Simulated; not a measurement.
**Li15Au4: one candidate structure**

Aim: relax Li15Au4 from this start, structure listed in a database for this formula (I-43d, No. 220), and see where it ends.

Computed with an electronic-structure code (DFT PBE, scalar-relativistic, plane waves, PAW, unless a step's input says otherwise).

### Step 1. The system as given

It takes space group I-43d (No. 220, cubic). The conventional cell has a = 10.701 Å, b = 10.701 Å, c = 10.701 Å, α = 90.00°, β = 90.00°, γ = 90.00°. Around Li (site symmetry 1) lie 3 Au at 2.64 to 2.83 Å and 7 Li at 2.71 to 2.95 Å. Around Li (site symmetry -4) lie 8 Li at 2.78 to 2.79 Å and 4 Au at 2.89 Å. Around Au (site symmetry 3) lie 12 Li at 2.64 to 2.89 Å.

As a file:

```
Li Au
1.0
    -5.35058    5.35058    5.35058
     5.35058   -5.35058    5.35058
     5.35058    5.35058   -5.35058
Li Au
30 8
Direct
  0.19391 0.27359 0.65945
  0.72641 0.88586 0.92033
  0.61414 0.34055 0.03447
  0.25000 0.12500 0.87500
  0.77359 0.69391 0.15945
  0.30609 0.96553 0.07967
  0.84055 0.11414 0.53447
  0.34055 0.03447 0.61414
  0.46553 0.80609 0.57967
  0.27359 0.65945 0.19391
  0.03447 0.61414 0.34055
  0.92033 0.72641 0.88586
  0.42033 0.38586 0.22641
  0.65945 0.19391 0.27359
  0.38586 0.22641 0.42033
  0.12500 0.87500 0.25000
  0.22641 0.42033 0.38586
  0.37500 0.62500 0.75000
  0.69391 0.15945 0.77359
  0.07967 0.30609 0.96553
  0.57967 0.46553 0.80609
  0.53447 0.84055 0.11414
  0.88586 0.92033 0.72641
  0.96553 0.07967 0.30609
  0.15945 0.77359 0.69391
  0.80609 0.57967 0.46553
  0.87500 0.25000 0.12500
  0.11414 0.53447 0.84055
  0.75000 0.37500 0.62500
  0.62500 0.75000 0.37500
  0.09014 0.09014 0.09014
  0.50000 0.00000 0.90986
  0.50000 0.00000 0.40986
  0.00000 0.40986 0.50000
  0.40986 0.50000 0.00000
  0.90986 0.50000 0.00000
  0.59014 0.59014 0.59014
  0.00000 0.90986 0.50000
```

### Step 2. Quick check of gap, pressure and forces

input.yaml reads:

```yaml
crystal:
  lattice:
    - [-5.3505773607, 5.3505773607, 5.3505773607]
    - [5.3505773607, -5.3505773607, 5.3505773607]
    - [5.3505773607, 5.3505773607, -5.3505773607]
  atoms:
    - { symbol: Li, position: [0.19391287, 0.27358649, 0.65944681] }
    - { symbol: Li, position: [0.72641351, 0.88586032, 0.92032638] }
    - { symbol: Li, position: [0.61413968, 0.34055319, 0.03446606] }
    - { symbol: Li, position: [0.25, 0.125, 0.875] }
    - { symbol: Li, position: [0.77358649, 0.69391287, 0.15944681] }
    - { symbol: Li, position: [0.30608713, 0.96553394, 0.07967362] }
    - { symbol: Li, position: [0.84055319, 0.11413968, 0.53446606] }
    - { symbol: Li, position: [0.34055319, 0.03446606, 0.61413968] }
    - { symbol: Li, position: [0.46553394, 0.80608713, 0.57967362] }
    - { symbol: Li, position: [0.27358649, 0.65944681, 0.19391287] }
    - { symbol: Li, position: [0.03446606, 0.61413968, 0.34055319] }
    - { symbol: Li, position: [0.92032638, 0.72641351, 0.88586032] }
    - { symbol: Li, position: [0.42032638, 0.38586032, 0.22641351] }
    - { symbol: Li, position: [0.65944681, 0.19391287, 0.27358649] }
    - { symbol: Li, position: [0.38586032, 0.22641351, 0.42032638] }
    - { symbol: Li, position: [0.125, 0.875, 0.25] }
    - { symbol: Li, position: [0.22641351, 0.42032638, 0.38586032] }
    - { symbol: Li, position: [0.375, 0.625, 0.75] }
    - { symbol: Li, position: [0.69391287, 0.15944681, 0.77358649] }
    - { symbol: Li, position: [0.07967362, 0.30608713, 0.96553394] }
    - { symbol: Li, position: [0.57967362, 0.46553394, 0.80608713] }
    - { symbol: Li, position: [0.53446606, 0.84055319, 0.11413968] }
    - { symbol: Li, position: [0.88586032, 0.92032638, 0.72641351] }
    - { symbol: Li, position: [0.96553394, 0.07967362, 0.30608713] }
    - { symbol: Li, position: [0.15944681, 0.77358649, 0.69391287] }
    - { symbol: Li, position: [0.80608713, 0.57967362, 0.46553394] }
    - { symbol: Li, position: [0.875, 0.25, 0.125] }
    - { symbol: Li, position: [0.11413968, 0.53446606, 0.84055319] }
    - { symbol: Li, position: [0.75, 0.375, 0.625] }
    - { symbol: Li, position: [0.625, 0.75, 0.375] }
    - { symbol: Au, position: [0.09014116, 0.09014116, 0.09014116] }
    - { symbol: Au, position: [0.5, 0.0, 0.90985884] }
    - { symbol: Au, position: [0.5, 0.0, 0.40985884] }
    - { symbol: Au, position: [0.0, 0.40985884, 0.5] }
    - { symbol: Au, position: [0.40985884, 0.5, 0.0] }
    - { symbol: Au, position: [0.90985884, 0.5, 0.0] }
    - { symbol: Au, position: [0.59014116, 0.59014116, 0.59014116] }
    - { symbol: Au, position: [0.0, 0.90985884, 0.5] }
basis:
  ecutwfc: 420
kpoints:
  mp_grid: { grid: [4, 4, 4] }
hamiltonian:
  xc: pbe
scf:
  occupations: { method: gaussian, width: 0.1 }
  lower_state_search: "off"
output:
  forces: true
  stress: true
  eigenvalues: true
```

Run with:

```bash
$ dft run input.yaml --threads 1 --pin off --max-ram 2560MiB --backend cpu --events-out ev --progress --plain --runs-dir out
```

Output:

```text
[... 32 lines left out ...]
SCF 1 converged in 7 iterations: F = -111348.752325 eV  dr2 = 3.79e-8
SCF converged after 7 iterations
Free energy (F): -111348.752325 eV
Harris-Foulkes:  -111348.752325 eV  (|F-HF|=1.40e-8)
Internal energy: -111348.668016 eV  (E = F + TS)
E sigma→0 (E₀):  -111348.710171 eV
Entropy (-TS):   -0.084309 eV (-2.219 meV/atom)
Fermi energy:    6.053126 eV
--- Per-component energies (eV) ---
  E_band       = -6187.544609
  E_kinetic    = 5503.471136
  E_local      = -28822.421053  (includes V_loc(G=0)·N_el)
  E_nonlocal   = -424.415842
  E_hartree    = 11720.953565
  E_xc         = -2148.726935
  E_vxc        = -2619.616627  (∫ρ·V_xc dr)
  E_paw        = -78276.733962  (= ΣΔE_a)
  E_vpaw       = -3266.463265  (= ΣTr[D̂ρ^β])
  E_aug_tail   = 0.011504  (compensation charges beyond the density's cutoff)
  E_ewald      = -18900.806429
  E_smearing   = -0.084309  (= −TS)
  E_closure    = -0.000000  (closes the sum)
  Σ components = -111348.752325   (vs F -111348.752325, Δ=0.00e0)
--- Forces (eV/Å), atoms counted from 1 ---
  atom   1  Li    -0.04074422    -0.00667085     0.02949225
  atom   2  Li    -0.00667085     0.04074422    -0.02949225
  atom   3  Li     0.04074422     0.02949225     0.00667085
  atom   4  Li     0.00000000    -0.00000000     0.00000000
  atom   5  Li    -0.00667085    -0.04074422     0.02949225
  atom   6  Li    -0.04074422     0.00667085    -0.02949225
  atom   7  Li     0.02949225     0.04074422     0.00667085
  atom   8  Li     0.02949225     0.00667085     0.04074422
  atom   9  Li     0.00667085    -0.04074422    -0.02949225
  atom  10  Li    -0.00667085     0.02949225    -0.04074422
  atom  11  Li     0.00667085     0.04074422     0.02949225
  atom  12  Li    -0.02949225    -0.00667085     0.04074422
  atom  13  Li    -0.02949225     0.04074422    -0.00667085
  atom  14  Li     0.02949225    -0.04074422    -0.00667085
  atom  15  Li     0.04074422    -0.00667085    -0.02949225
  atom  16  Li    -0.00000000     0.00000000     0.00000000
  atom  17  Li    -0.00667085    -0.02949225     0.04074422
  atom  18  Li     0.00000000    -0.00000000     0.00000000
  atom  19  Li    -0.04074422     0.02949225    -0.00667085
  atom  20  Li    -0.02949225    -0.04074422     0.00667085
  atom  21  Li    -0.02949225     0.00667085    -0.04074422
  atom  22  Li     0.00667085     0.02949225     0.04074422
  atom  23  Li     0.04074422    -0.02949225    -0.00667085
  atom  24  Li     0.00667085    -0.02949225    -0.04074422
  atom  25  Li     0.02949225    -0.00667085    -0.04074422
  atom  26  Li    -0.04074422    -0.02949225     0.00667085
  atom  27  Li    -0.00000000    -0.00000000    -0.00000000
  atom  28  Li     0.04074422     0.00667085     0.02949225
  atom  29  Li    -0.00000000     0.00000000    -0.00000000
  atom  30  Li    -0.00000000    -0.00000000     0.00000000
  atom  31  Au    -0.00611524    -0.00611524    -0.00611524
  atom  32  Au     0.00611524     0.00611524    -0.00611524
  atom  33  Au     0.00611524     0.00611524    -0.00611524
  atom  34  Au     0.00611524    -0.00611524     0.00611524
  atom  35  Au    -0.00611524     0.00611524     0.00611524
  atom  36  Au    -0.00611524     0.00611524     0.00611524
  atom  37  Au    -0.00611524    -0.00611524    -0.00611524
  atom  38  Au     0.00611524    -0.00611524     0.00611524
  max |Σ_I F_I| component: 4.68e-17 eV/Å
--- Stress (GPa, compression-positive) ---
        1.047349      -0.000000      -0.000000
        0.000000       1.047349       0.000000
       -0.000000       0.000000       1.047349
  P = ⅓ Tr σ = 1.0473 GPa (10.473 kbar)
--- Band table (eV; the first three rows and the last of 8) ---
  k-point 0: bands = ["-99.7316", "-99.7316", "-99.7316", "-99.7316", "-99.7316", "-99.7316", "-99.7316", "-99.7316", "-51.1434", "-51.1434", "-51.1433", "-51.1433", "-51.1433", "-51.1432", "-51.1432", "-51.1432", "-51.1432", "-51.1432", "-51.1432", "-51.1432", "-51.1432", "-51.1431", "-51.1431", "-51.1431", "-51.1387", "-51.1387", "-51.1387", "-51.1387", "-51.1386", "-51.1385", "-51.1385", "-51.1385", "-40.1382", "-40.1344", "-40.1344", "-40.1344", "-40.1335", "-40.1335", "-40.0779", "-40.0742", "-40.0742", "-40.0742", "-40.0735", "-40.0716", "-40.0716", "-40.0716", "-40.0629", "-40.0629", "-40.0582", "-40.0582", "-40.0582", "-40.0562", "-40.0562", "-40.0562", "-40.0548", "-40.0548", "-40.0542", "-40.0542", "-40.0542", "-40.0515", "-40.0515", "-40.0515", "0.2826", "1.1761", "1.1761", "1.1761", "1.2558", "1.2558", "1.2558", "1.4059", "1.4704", "1.4704", "1.4883", "1.4883", "1.4946", "1.4946", "1.4946", "1.5769", "1.5769", "1.5769", "1.6358", "1.6430", "1.6430", "1.6826", "1.6826", "1.6826", "1.6914", "1.6914", "1.6914", "1.7420", "1.7420", "1.7489", "1.7489", "1.7489", "1.7753", "1.7753", "1.7753", "1.8275", "1.8275", "1.8275", "1.8428", "1.8428", "1.8428", "1.9917", "2.0937", "2.0937", "2.0937", "2.1068", "2.1068", "2.1068", "3.9522", "3.9522", "4.0175", "4.0175", "4.0175", "4.5151", "5.6874", "5.6874", "5.6874", "6.3613", "6.3613", "6.8358", "6.8358", "6.8358", "6.8654", "6.8654", "6.8654", "6.8852", "7.1262", "7.1262", "7.1798", "7.1798", "7.1798", "8.2407", "8.2407", "8.2407", "8.9384", "8.9384", "8.9384", "9.6211", "9.6211", "9.6211", "9.7453", "9.9861", "9.9861", "10.3142", "11.0051", "11.0051", "11.0051", "11.1102", "11.1102", "11.1102", "11.3727", "11.3727", "11.7153", "11.7153", "11.7153", "12.1071", "12.8106"]
  k-point 1: bands = ["-99.7316", "-99.7316", "-99.7316", "-99.7316", "-99.7316", "-99.7316", "-99.7316", "-99.7316", "-51.1434", "-51.1434", "-51.1433", "-51.1433", "-51.1433", "-51.1433", "-51.1433", "-51.1432", "-51.1432", "-51.1432", "-51.1432", "-51.1432", "-51.1432", "-51.1432", "-51.1432", "-51.1431", "-51.1387", "-51.1387", "-51.1387", "-51.1387", "-51.1386", "-51.1386", "-51.1385", "-51.1385", "-40.1375", "-40.1347", "-40.1344", "-40.1344", "-40.1336", "-40.1335", "-40.0777", "-40.0755", "-40.0749", "-40.0749", "-40.0724", "-40.0717", "-40.0711", "-40.0707", "-40.0623", "-40.0620", "-40.0586", "-40.0585", "-40.0580", "-40.0566", "-40.0565", "-40.0565", "-40.0551", "-40.0550", "-40.0542", "-40.0537", "-40.0535", "-40.0519", "-40.0517", "-40.0515", "0.3995", "1.0665", "1.1591", "1.1961", "1.2487", "1.3096", "1.3203", "1.4368", "1.4537", "1.4808", "1.4930", "1.5052", "1.5081", "1.5104", "1.5264", "1.5436", "1.5656", "1.5874", "1.5936", "1.6104", "1.6249", "1.6495", "1.6608", "1.6653", "1.6674", "1.6875", "1.6908", "1.7048", "1.7105", "1.7381", "1.7539", "1.7608", "1.7702", "1.7775", "1.7996", "1.8029", "1.8111", "1.8348", "1.8394", "1.8433", "1.8484", "1.8776", "1.9900", "2.0102", "2.0189", "2.0355", "2.1667", "2.1692", "4.0688", "4.0709", "4.2802", "4.4191", "4.4371", "4.7807", "5.1127", "5.7518", "5.7692", "6.1063", "6.2679", "6.2750", "6.4949", "6.5183", "6.5597", "6.7097", "6.8708", "6.9054", "6.9846", "7.0642", "7.2568", "7.6361", "7.6949", "7.7505", "8.1382", "8.2425", "9.0003", "9.1810", "9.2255", "9.3846", "9.7096", "9.7306", "9.9084", "10.1232", "10.2200", "10.4565", "10.7234", "11.1265", "11.1461", "11.1939", "11.2076", "11.2697", "11.4334", "11.5750", "11.6049", "11.9534", "11.9970", "12.2270", "12.3681"]
  k-point 2: bands = ["-99.7316", "-99.7316", "-99.7316", "-99.7316", "-99.7316", "-99.7316", "-99.7316", "-99.7316", "-51.1433", "-51.1433", "-51.1433", "-51.1433", "-51.1433", "-51.1433", "-51.1432", "-51.1432", "-51.1432", "-51.1432", "-51.1432", "-51.1432", "-51.1432", "-51.1432", "-51.1432", "-51.1432", "-51.1387", "-51.1387", "-51.1386", "-51.1386", "-51.1386", "-51.1386", "-51.1385", "-51.1385", "-40.1360", "-40.1360", "-40.1345", "-40.1345", "-40.1336", "-40.1336", "-40.0768", "-40.0768", "-40.0754", "-40.0754", "-40.0719", "-40.0719", "-40.0703", "-40.0703", "-40.0615", "-40.0615", "-40.0590", "-40.0590", "-40.0573", "-40.0573", "-40.0569", "-40.0569", "-40.0547", "-40.0547", "-40.0540", "-40.0540", "-40.0528", "-40.0528", "-40.0515", "-40.0515", "0.7175", "0.7175", "1.1664", "1.1664", "1.3591", "1.3591", "1.3835", "1.3835", "1.4801", "1.4801", "1.4931", "1.4931", "1.5280", "1.5280", "1.5527", "1.5527", "1.5754", "1.5754", "1.6005", "1.6005", "1.6095", "1.6095", "1.6478", "1.6478", "1.6507", "1.6507", "1.6686", "1.6686", "1.7103", "1.7103", "1.7198", "1.7198", "1.7499", "1.7499", "1.7973", "1.7973", "1.8208", "1.8208", "1.8229", "1.8229", "1.8462", "1.8462", "1.9641", "1.9641", "1.9801", "1.9801", "2.2045", "2.2045", "4.2872", "4.2872", "4.6458", "4.6458", "4.9456", "4.9456", "5.4333", "5.4333", "5.5402", "5.5402", "6.1130", "6.1130", "6.3069", "6.3069", "6.3660", "6.3660", "6.4579", "6.4579", "7.2959", "7.2959", "7.5573", "7.5573", "7.8671", "7.8671", "8.3052", "8.3052", "8.8404", "8.8404", "9.0892", "9.0892", "9.9448", "9.9448", "10.1772", "10.1772", "10.7530", "10.7530", "10.8603", "10.8603", "11.1181", "11.1181", "11.3090", "11.3090", "11.6424", "11.6424", "12.0298", "12.0298", "12.1829", "12.1829", "12.6520"]
  k-point 7: bands = ["-99.7316", "-99.7316", "-99.7316", "-99.7316", "-99.7316", "-99.7316", "-99.7316", "-99.7316", "-51.1433", "-51.1433", "-51.1433", "-51.1433", "-51.1433", "-51.1433", "-51.1432", "-51.1432", "-51.1432", "-51.1432", "-51.1432", "-51.1432", "-51.1432", "-51.1432", "-51.1432", "-51.1432", "-51.1386", "-51.1386", "-51.1386", "-51.1386", "-51.1386", "-51.1386", "-51.1386", "-51.1386", "-40.1347", "-40.1347", "-40.1347", "-40.1347", "-40.1347", "-40.1347", "-40.0753", "-40.0753", "-40.0753", "-40.0753", "-40.0753", "-40.0753", "-40.0692", "-40.0692", "-40.0593", "-40.0593", "-40.0593", "-40.0593", "-40.0593", "-40.0593", "-40.0540", "-40.0540", "-40.0540", "-40.0540", "-40.0537", "-40.0537", "-40.0537", "-40.0537", "-40.0537", "-40.0537", "1.0703", "1.0703", "1.0703", "1.0703", "1.0703", "1.0703", "1.4392", "1.4392", "1.4392", "1.4392", "1.4392", "1.4392", "1.5858", "1.5858", "1.5858", "1.5858", "1.5858", "1.5858", "1.6392", "1.6392", "1.6392", "1.6392", "1.6480", "1.6480", "1.6694", "1.6694", "1.6694", "1.6694", "1.6694", "1.6694", "1.7293", "1.7293", "1.7293", "1.7293", "1.7293", "1.7293", "1.8542", "1.8542", "1.8542", "1.8542", "1.8726", "1.8726", "1.8726", "1.8726", "1.8726", "1.8726", "2.0875", "2.0875", "4.7398", "4.7398", "4.7398", "4.7398", "4.7398", "4.7398", "5.8195", "5.8195", "5.8195", "5.8195", "5.8195", "5.8195", "6.7473", "6.7473", "7.0461", "7.0461", "7.0461", "7.0461", "7.0461", "7.0461", "7.1112", "7.1112", "7.1112", "7.1112", "7.6158", "7.6158", "7.6158", "7.6158", "7.6158", "7.6158", "11.3590", "11.3590", "11.3590", "11.3590", "11.3590", "11.3590", "11.5427", "11.5427", "12.0310", "12.0310", "12.0310", "12.0310", "12.0310", "12.0310", "12.3802", "12.3802", "12.3802", "12.3802", "12.3838"]
```

It took 89 s on 1 thread of Arm Neoverse V1, shared host; peak memory 1.2 GiB.

From the probe: pressure 1.0 GPa, largest force 0.05 eV/Å, gap on this mesh none (metal). By this gap the next run takes a mesh of 6×6×6.

[end of part 1 of 2]
